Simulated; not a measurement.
**Yb2Al6Cu: properties of a relaxed candidate**

Aim: for this structure of Yb2Al6Cu, see whether it has a gap, which orbitals make up the states near it and how charge is shared, tighten the relaxation, compute its phonons and repeat the electronic structure at other levels of theory.

Program: an electronic-structure code. Level of theory: DFT PBE, scalar-relativistic, plane waves, PAW, unless a step names another level. These are calculated values, not measurements.

2 further runs of the same task are left out: 2 that didn't finish.

## (1) The structure to begin with

The structure is cubic, space group Fm-3m (No. 225). Conventional cell: a = 8.769 Å, b = 8.769 Å, c = 8.769 Å, α = 90.00°, β = 90.00°, γ = 90.00°. Around Yb (site symmetry -43m) lie 12 Al at 3.11 Å. Al (site symmetry 4mm) is surrounded by 1 Cu at 2.44 Å and 4 Al at 2.75 Å. Cu (site symmetry m-3m) has 6 Al at 2.44 Å as nearest neighbours.

Coordinates:

```
CELL_PARAMETERS angstrom
0.00000 4.38447 4.38447
4.38447 0.00000 4.38447
4.38447 4.38447 0.00000
ATOMIC_POSITIONS crystal
Yb 0.25000 0.25000 0.25000
Yb 0.75000 0.75000 0.75000
Al 0.77807 0.22193 0.77807
Al 0.77807 0.22193 0.22193
Al 0.77807 0.77807 0.22193
Al 0.22193 0.77807 0.22193
Al 0.22193 0.22193 0.77807
Al 0.22193 0.77807 0.77807
Cu 0.50000 0.50000 0.50000
```

It is the end of an earlier relaxation with the same method, from a database cell with other species swapped in; it needn't be the stable form of this composition. At a tolerance of 0.05 Å it has space group Fm-3m (No. 225); it has 18.73 Å³/atom, an uncorrected energy of -0.32 eV/atom over the elements.

## (2) Bands, states and charges

input.yaml reads:

```yaml
crystal:
  lattice:
    - [0.0, 4.3844695712, 4.3844695712]
    - [4.3844695712, 0.0, 4.3844695712]
    - [4.3844695712, 4.3844695712, 0.0]
  atoms:
    - { symbol: Yb, position: [0.25, 0.25, 0.25] }
    - { symbol: Yb, position: [0.75, 0.75, 0.75] }
    - { symbol: Al, position: [0.7780745872, 0.2219254128, 0.7780745872] }
    - { symbol: Al, position: [0.7780745872, 0.2219254128, 0.2219254128] }
    - { symbol: Al, position: [0.7780745872, 0.7780745872, 0.2219254128] }
    - { symbol: Al, position: [0.2219254128, 0.7780745872, 0.2219254128] }
    - { symbol: Al, position: [0.2219254128, 0.2219254128, 0.7780745872] }
    - { symbol: Al, position: [0.2219254128, 0.7780745872, 0.7780745872] }
    - { symbol: Cu, position: [0.5, 0.5, 0.5] }
basis:
  ecutwfc: 420
kpoints:
  mp_grid: { grid: [8, 8, 8] }
  band_path:
    path:
      - [[0.0, 0.0, 0.0], [0.5, 0.0, 0.5], [0.625, 0.25, 0.625]]
      - [[0.375, 0.375, 0.75], [0.0, 0.0, 0.0], [0.5, 0.5, 0.5], [0.5, 0.25, 0.75], [0.5, 0.0, 0.5]]
    npoints: 14
hamiltonian:
  xc: pbe
scf:
  occupations: { method: gaussian, width: 0.1 }
  n_extra_bands: 22
output:
  forces: true
  stress: true
  eigenvalues: true
  populations: true
  dos: { projected: true, de: 0.02, nscf_kmesh: { grid: [10, 10, 10] } }
  bader: true
  write_density: true
  write_potential: true
  elf: true
  volumetric_format: npy
```

On the command line:

```bash
$ dft run input.yaml --threads 1 --pin off --max-ram 2048MiB --backend cpu --events-out ev --progress --plain --runs-dir out
```

The program printed:

```text
Warning: RAYON_NUM_THREADS=1 ignored (pool sized by the plan → 1); use --threads N
Yb: projections on atomic orbitals take those of the free atom [Kr 4d10] 4f14 5s2 5p6 5d0 6s2, of charge +0.00 (hamiltonian.pseudopotentials.projection_atoms); the dataset's partial waves leave at most 1.5e-4 of an orbital's norm unspanned inside its sphere
scf.n_extra_bands = 22 over 43 filled bands (N_el = 85.0): the run solves 65 bands
Engine: dft, aarch64-unknown-linux-gnu
Pseudopotentials: kind: paw
Pseudopotential: Yb, paw, valence charge 24, recommended cutoff 420 eV (normal), Yb.paw
Pseudopotential: Al, paw, valence charge 3, recommended cutoff 420 eV (normal), Al.paw
Pseudopotential: Cu, paw, valence charge 19, recommended cutoff 420 eV (normal), Cu.paw
Functional definition: PBE
  parameter kappa = 0.804
  parameter beta = 0.06672455060314922
  exchange = pbe_x(kappa = kappa, mu = beta*pi^2/3)
  correlation = pbe_c(beta = beta)
Crystal: 9 atoms, lattice volume = 168.570 Å³
Basis set: ecut = 420 eV, 3287 PW (Γ), exchange–correlation on 90×90×90 points (8 copies of the dense FFT grid, shifted against one another)
Bands: 65, of which v1, the nominal top of the filled ones, is band 43 counted from 1 (42 counted from 0)
Symmetry: 48 space group operations
Space group: Fm-3m (ITA 225), of the structure as read, at distance tolerance 5.5e-5 Å
k-points: 29 of 512
Non-local potential: Yb, projectors of the file, l = 0: 3, l = 1: 2, l = 2: 2, l = 3: 3
Non-local potential: Al, projectors of the file, l = 0: 2, l = 1: 2, l = 2: 1
Non-local potential: Cu, projectors of the file, l = 0: 3, l = 1: 2, l = 2: 3, l = 3: 1
PAW form: soft (Blöchl's): semilocal exchange-correlation on the pseudo side does not see the compensation charge
PAW one-centre angular grid: Yb, 590 points (default); XC on 64 Gauss nodes
PAW one-centre angular grid: Al, 110 points (default); XC on 64 Gauss nodes
PAW one-centre angular grid: Cu, 590 points (default); XC on 64 Gauss nodes
Initial density: superposition of atomic densities (neutral atoms: chi_scale 0, normalization atom), corrected by the library's trained network
Initial wavefunctions: pseudopotential atomic-orbital guess
Functional: x = pbe(κ = 0.804, μ = 0.2195149727645171), c = pbe(β = 0.06672455060314922)
SCF iter   1: F=—  HF=-37443.135299 eV  |F-HF|=—  |Δ(HF+E_count)|=         —  Δρ=1.19e-2  dr2=2.45e-1  ethr=1.77e-3  ⟨swp⟩=6.8  Hψ=9174  notcnv=0  defer=160
preconditioner: auto → Kerker (q_TF=auto, 2.434 Å⁻¹)  [metal: Δε(μ)=0.025 eV  Ē_g=10.405 eV  σ=0.100 eV  W_gap=0.14  n_scr=50 (ndim 8)  ℏωp=24.4 eV  f_vac=0.000  D(μ)=4.24/eV (n_scr^D=26)]
SCF iter   2: F=—  HF=-37443.117116 eV  |F-HF|=—  |Δ(HF+E_count)|=   1.82e-2  Δρ=4.34e-3  dr2=4.12e-2  ethr=2.88e-4  ⟨swp⟩=1.8  Hψ=2273  notcnv=0  defer=200
SCF iter   3: F=—  HF=-37443.112805 eV  |F-HF|=—  |Δ(HF+E_count)|=   4.31e-3  Δρ=1.65e-3  dr2=7.63e-3  ethr=4.85e-5  ⟨swp⟩=2.1  Hψ=1916  notcnv=0  defer=200
SCF iter   4: F=—  HF=-37443.111737 eV  |F-HF|=—  |Δ(HF+E_count)|=   1.07e-3  Δρ=3.79e-4  dr2=3.49e-4  ethr=8.97e-6  ⟨swp⟩=2.3  Hψ=2263  notcnv=0  defer=200
SCF iter   5: F=—  HF=-37443.111818 eV  |F-HF|=—  |Δ(HF+E_count)|=   8.18e-5  Δρ=2.87e-4  dr2=1.01e-4  ethr=4.11e-7  ⟨swp⟩=2.0  Hψ=2506  notcnv=0  defer=200
SCF iter   6: F=—  HF=-37443.111775 eV  |F-HF|=—  |Δ(HF+E_count)|=   4.31e-5  Δρ=8.48e-5  dr2=1.12e-5  ethr=1.19e-7  ⟨swp⟩=2.0  Hψ=2664  notcnv=0  defer=200
SCF iter   7: F=—  HF=-37443.111830 eV  |F-HF|=—  |Δ(HF+E_count)|=   5.50e-5  Δρ=1.92e-5  dr2=7.15e-7  ethr=1.31e-8  ⟨swp⟩=2.0  Hψ=2662  notcnv=0  defer=200
SCF iter   8: F=—  HF=-37443.111830 eV  |F-HF|=—  |Δ(HF+E_count)|=   4.82e-7  Δρ=1.66e-5  dr2=4.42e-7  ethr=1.18e-10  ⟨swp⟩=19.0  Hψ=21018  notcnv=0
SCF iter   9: F=-37443.111830 eV  HF=-37443.111830 eV  |F-HF|=1.29e-8  |Δ(HF+E_count)|=   5.18e-8  Δρ=1.51e-6  dr2=3.69e-9  ethr=1.18e-10  ⟨swp⟩=8.0  Hψ=11745  notcnv=0
SCF 1 converged in 9 iterations: F = -37443.111830 eV  dr2 = 3.69e-9
NSCF: frozen V_eff on 86 k-points
NSCF: frozen V_eff on 47 k-points
SCF converged after 9 iterations
Free energy (F): -37443.111830 eV
Harris-Foulkes:  -37443.111830 eV  (|F-HF|=1.29e-8)
Internal energy: -37443.088140 eV  (E = F + TS)
E sigma→0 (E₀):  -37443.099985 eV
Entropy (-TS):   -0.023689 eV (-2.632 meV/atom)
Fermi energy:    10.213962 eV
--- Per-component energies (eV) ---
  E_band       = -417.054350
  E_kinetic    = 1157.559062
  E_local      = -19775.997616  (includes V_loc(G=0)·N_el)
  E_nonlocal   = 1523.388516
  E_hartree    = 8797.225303
  E_xc         = -660.771152
  E_vxc        = -704.233473  (∫ρ·V_xc dr)
  E_paw        = -19158.086220  (= ΣΔE_a)
  E_vpaw       = -212.223693  (= ΣTr[D̂ρ^β])
  E_aug_tail   = 0.000276  (compensation charges beyond the density's cutoff)
  E_ewald      = -9326.406309
  E_smearing   = -0.023689  (= −TS)
  E_closure    = -0.000000  (closes the sum)
  Σ components = -37443.111830   (vs F -37443.111830, Δ=0.00e0)
--- Forces (eV/Å), atoms counted from 1 ---
  atom   1  Yb     0.00000000    -0.00000000     0.00000000
  atom   2  Yb     0.00000000     0.00000000     0.00000000
  atom   3  Al     0.00000000     0.00071874     0.00000000
  atom   4  Al    -0.00071874     0.00000000    -0.00000000
  atom   5  Al    -0.00000000    -0.00000000     0.00071874
  atom   6  Al    -0.00000000    -0.00071874    -0.00000000
  atom   7  Al     0.00000000     0.00000000    -0.00071874
  atom   8  Al     0.00071874    -0.00000000     0.00000000
  atom   9  Cu     0.00000000    -0.00000000     0.00000000
  max |Σ_I F_I| component: 1.40e-17 eV/Å
--- Stress (GPa, compression-positive) ---
       -0.001706       0.000000       0.000000
        0.000000      -0.001706       0.000000
        0.000000       0.000000      -0.001706
  P = ⅓ Tr σ = -0.0017 GPa (-0.017 kbar)
--- Band table (eV; the first three rows and the last of 29) ---
  k-point 0: bands = ["-103.6577", "-61.0115", "-61.0115", "-61.0115", "-41.0660", "-41.0646", "-13.4238", "-13.4238", "-13.4238", "-13.3918", "-13.3918", "-13.3918", "0.6572", "5.0432", "5.2203", "5.2203", "5.2203", "5.5602", "5.5602", "6.0040", "6.0040", "6.0040", "8.2894", "8.2894", "8.2894", "8.3230", "8.3230", "8.3230", "8.3323", "8.3323", "9.7353", "9.7353", "9.7353", "9.7912", "9.7922", "9.7922", "9.7922", "9.8128", "9.8128", "9.8128", "9.8161", "9.9048", "9.9048", "9.9048", "10.5931", "11.0351", "12.9802", "12.9802", "12.9802", "14.6282", "14.6282", "14.6282", "15.1491", "15.1491", "15.5799", "15.5799", "16.1831", "16.1831", "16.1831", "17.0906", "17.0906", "17.0906", "18.9306", "18.9306", "18.9306"]
  k-point 1: bands = ["-103.6578", "-61.0115", "-61.0115", "-61.0115", "-41.0660", "-41.0647", "-13.4229", "-13.4226", "-13.4226", "-13.3934", "-13.3931", "-13.3931", "0.7514", "4.3470", "5.1822", "5.1822", "5.6348", "5.6348", "5.8059", "6.0211", "6.0211", "6.0757", "7.6573", "7.6573", "7.8869", "8.2688", "8.3766", "8.3766", "9.0427", "9.0427", "9.7341", "9.7341", "9.7378", "9.7904", "9.7922", "9.7929", "9.7929", "9.8119", "9.8119", "9.8156", "9.8207", "9.8742", "9.9382", "9.9382", "11.0615", "11.4297", "12.5747", "12.5747", "13.1719", "14.4999", "14.4999", "14.6987", "15.1008", "15.1008", "16.0292", "16.0562", "16.0562", "16.1394", "16.2985", "16.2985", "16.8820", "16.8820", "18.4531", "18.4531", "18.5179"]
  k-point 2: bands = ["-103.6578", "-61.0115", "-61.0115", "-61.0115", "-41.0658", "-41.0648", "-13.4204", "-13.4194", "-13.4194", "-13.3979", "-13.3968", "-13.3968", "1.0251", "3.5988", "5.1215", "5.1215", "5.7990", "5.7990", "5.8491", "6.0666", "6.0666", "6.4986", "7.1185", "7.1185", "7.2497", "8.4527", "8.5406", "8.5406", "9.6028", "9.6028", "9.7291", "9.7291", "9.7448", "9.7852", "9.7897", "9.7919", "9.7919", "9.8141", "9.8141", "9.8193", "9.8317", "9.8590", "10.1723", "10.1723", "11.8423", "11.8792", "11.8792", "12.2455", "13.6855", "14.5373", "14.5373", "14.6138", "14.8280", "14.8280", "14.9056", "15.7332", "15.8088", "15.8088", "16.5021", "16.5021", "16.9762", "16.9762", "17.5722", "17.8251", "17.8251"]
  k-point 28: bands = ["-103.6577", "-61.0115", "-61.0115", "-61.0115", "-41.0653", "-41.0653", "-13.4335", "-13.4328", "-13.4090", "-13.4090", "-13.3862", "-13.3860", "2.1177", "3.1302", "3.8758", "3.8758", "5.3771", "5.7871", "6.0774", "6.0774", "6.1246", "6.5273", "6.7047", "8.0933", "8.0933", "9.0274", "9.0274", "9.5649", "9.6956", "9.6997", "9.7263", "9.7263", "9.7781", "9.7783", "9.7843", "9.7967", "9.7967", "9.8091", "9.8167", "9.8276", "9.8276", "10.1312", "10.8742", "11.3558", "11.3558", "11.4811", "11.7217", "12.7447", "12.7689", "12.7689", "13.4772", "14.0866", "14.0866", "14.4527", "14.5277", "14.5455", "15.1395", "15.7613", "15.7613", "17.6525", "17.6525", "17.7127", "18.3572", "18.7396", "18.7396"]
--- Löwdin populations: 9 sites ---
  site symbol       q [e]
     0     Yb     24.4327
     1     Yb     24.4327
     2     Al      2.9327
     3     Al      2.9327
     4     Al      2.9327
     5     Al      2.9327
     6     Al      2.9327
     7     Al      2.9327
     8     Cu     18.2666
  spilling = 0.003197 (of n_electrons = 85.000000)
--- Bader charges: 9 sites ---
  site symbol  charge [e]  shift [e]
     0     Yb      1.1192     0.0000
     1     Yb      1.1192     0.0000
     2     Al     -0.0090     0.0009
     3     Al     -0.0090     0.0009
     4     Al     -0.0090     0.0009
     5     Al     -0.0090     0.0009
     6     Al     -0.0090     0.0009
     7     Al     -0.0090     0.0009
     8     Cu     -2.1841     0.0056
  estimated error of the sums over rays = 1.1e-3 e
```

Wall time 2.5 min (1 thread of Arm Neoverse V1, shared host); peak memory 0.8 GiB.

Per atom:

```
atom  Löwdin electrons  Bader charge (e)  Bader volume (Å³)
 Yb1             24.43             +1.12               17.4
 Yb2             24.43             +1.12               17.4
 Al3              2.93             -0.01               18.1
 Al4              2.93             -0.01               18.1
 Al5              2.93             -0.01               18.1
 Al6              2.93             -0.01               18.1
 Al7              2.93             -0.01               18.1
 Al8              2.93             -0.01               18.1
 Cu9             18.27             -2.18               25.1
```

The Löwdin counts miss 0.27 of the 85 electrons, which the atomic orbitals do not span, so they are no charges.

bands.tsv at the labelled points (eV, zero at the Fermi level; the bands nearest the Fermi level):

```
point  band 39  band 40  band 41  band 42  band 43  band 44  band 45  band 46
    Γ    -0.40    -0.40    -0.40    -0.31    -0.31    -0.31     0.38     0.82
    X    -0.41    -0.39    -0.20    -0.20     0.33     0.62     0.66     1.56
    U    -0.41    -0.40    -0.34     0.13     0.23     0.70     1.40     1.69
    K    -0.41    -0.40    -0.34     0.13     0.23     0.70     1.40     1.69
    Γ    -0.40    -0.40    -0.40    -0.31    -0.31    -0.31     0.38     0.82
    L    -0.39    -0.36    -0.36    -0.05    -0.05     0.08     1.45     2.49
    W    -0.40    -0.39    -0.39    -0.08     0.66     1.14     1.14     1.27
    X    -0.41    -0.39    -0.20    -0.20     0.33     0.62     0.66     1.56
```

Counts of states by energy window (eV from the Fermi level), total and by projection:

```
from  to  total  Yb 5d  Yb 4f  Al 3s  Al 3p  Cu 3d
  -8  -7   1.32   0.20   0.00   0.34   0.50   0.00
  -7  -6   1.41   0.25   0.00   0.36   0.61   0.02
  -6  -5   3.85   0.56   0.01   1.29   1.26   0.53
  -5  -4  10.19   0.47   0.02   0.69   1.22   7.64
  -4  -3   3.08   0.35   0.02   0.46   1.22   0.91
  -3  -2   3.64   0.55   0.05   0.36   2.14   0.31
  -2  -1   5.33   1.27   0.26   0.28   3.15   0.19
  -1   0  30.21   0.99  27.11   0.23   1.65   0.08
   0   1   3.31   0.98   0.35   0.38   1.19   0.08
   1   2   4.01   1.07   0.10   0.67   1.49   0.08
   2   3   5.34   1.55   0.04   0.75   1.76   0.04
   3   4   5.77   2.02   0.02   0.71   2.02   0.03
   4   5   8.08   3.21   0.01   0.95   2.57   0.02
   5   6   6.21   1.59   0.00   1.06   2.10   0.01
```

A further 26 or so states lie below the table's range.

The maps below are laid out on this run's own conventional cell (a, b, c = 8.769, 8.769, 8.769 Å).

Density in a lattice plane of the grid's cell (edges 8.77 and 8.77 Å, at 0.000 of the third edge), which holds Al and Cu.

Ten even steps from '0' (0.07 e/Å³) to '9' (69.88 e/Å³):
```
000000000000200000000000
000000000000000000000000
000000000000000000000000
000000000000000000000000
000000000000000000000000
000000000000000000000000
000000000000000000000000
000000000000000000000000
200000000000000000000000
930000000000000000000003
200000000000000000000000
000000000000000000000000
000000000000000000000000
000000000000000000000000
000000000000000000000000
000000000000000000000000
000000000000000000000000
000000000000000000000000
000000000000200000000000
000000000003930000000000
```
Columns run along the first of these edges and rows up along the second, over one cell in 24 and 20 even steps from the bottom left corner. Atoms in the plane (fractional): Al at (0.22, 0.00), Al at (0.72, 0.50), Al at (0.00, 0.78), Al at (0.50, 0.28), Al at (0.00, 0.22), Al at (0.50, 0.72), Al at (0.28, 0.50), Al at (0.78, 0.00), Cu at (0.00, 0.50), Cu at (0.50, 0.00).

ELF in the same plane.

Values, 12 rows by 12 columns:
```
0.34 0.57 0.62 0.39 0.61 0.20 0.21 0.20 0.61 0.39 0.62 0.57
0.04 0.62 0.72 0.53 0.46 0.61 0.66 0.61 0.46 0.53 0.72 0.62
0.16 0.39 0.53 0.34 0.53 0.39 0.16 0.39 0.53 0.34 0.53 0.39
0.66 0.61 0.46 0.53 0.72 0.62 0.04 0.62 0.72 0.53 0.46 0.61
0.21 0.20 0.61 0.39 0.62 0.57 0.34 0.57 0.62 0.39 0.61 0.20
0.93 0.21 0.66 0.16 0.04 0.34 0.18 0.34 0.04 0.16 0.66 0.21
0.21 0.20 0.61 0.39 0.62 0.57 0.34 0.57 0.62 0.39 0.61 0.20
0.66 0.61 0.46 0.53 0.72 0.62 0.04 0.62 0.72 0.53 0.46 0.61
0.16 0.39 0.53 0.34 0.53 0.39 0.16 0.39 0.53 0.34 0.53 0.39
0.04 0.62 0.72 0.53 0.46 0.61 0.66 0.61 0.46 0.53 0.72 0.62
0.34 0.57 0.62 0.39 0.61 0.20 0.21 0.20 0.61 0.39 0.62 0.57
0.18 0.34 0.04 0.16 0.66 0.21 0.93 0.21 0.66 0.16 0.04 0.34
```
Columns run along the first of these edges and rows up along the second, over one cell in 12 and 12 even steps from the bottom left corner. Atoms in the plane (fractional): Al at (0.22, 0.00), Al at (0.72, 0.50), Al at (0.00, 0.78), Al at (0.50, 0.28), Al at (0.00, 0.22), Al at (0.50, 0.72), Al at (0.28, 0.50), Al at (0.78, 0.00), Cu at (0.00, 0.50), Cu at (0.50, 0.00).

Both are smooth fields of the valence electrons: close to the nuclei they are not physical.

Maxima of ELF outside the ion cores: 0.77 on the Al–Al line, 1.3 Å from Al; 0.69 on the Al–Cu line, 1.0 Å from Al.

(Continued in part 2 of 4.)
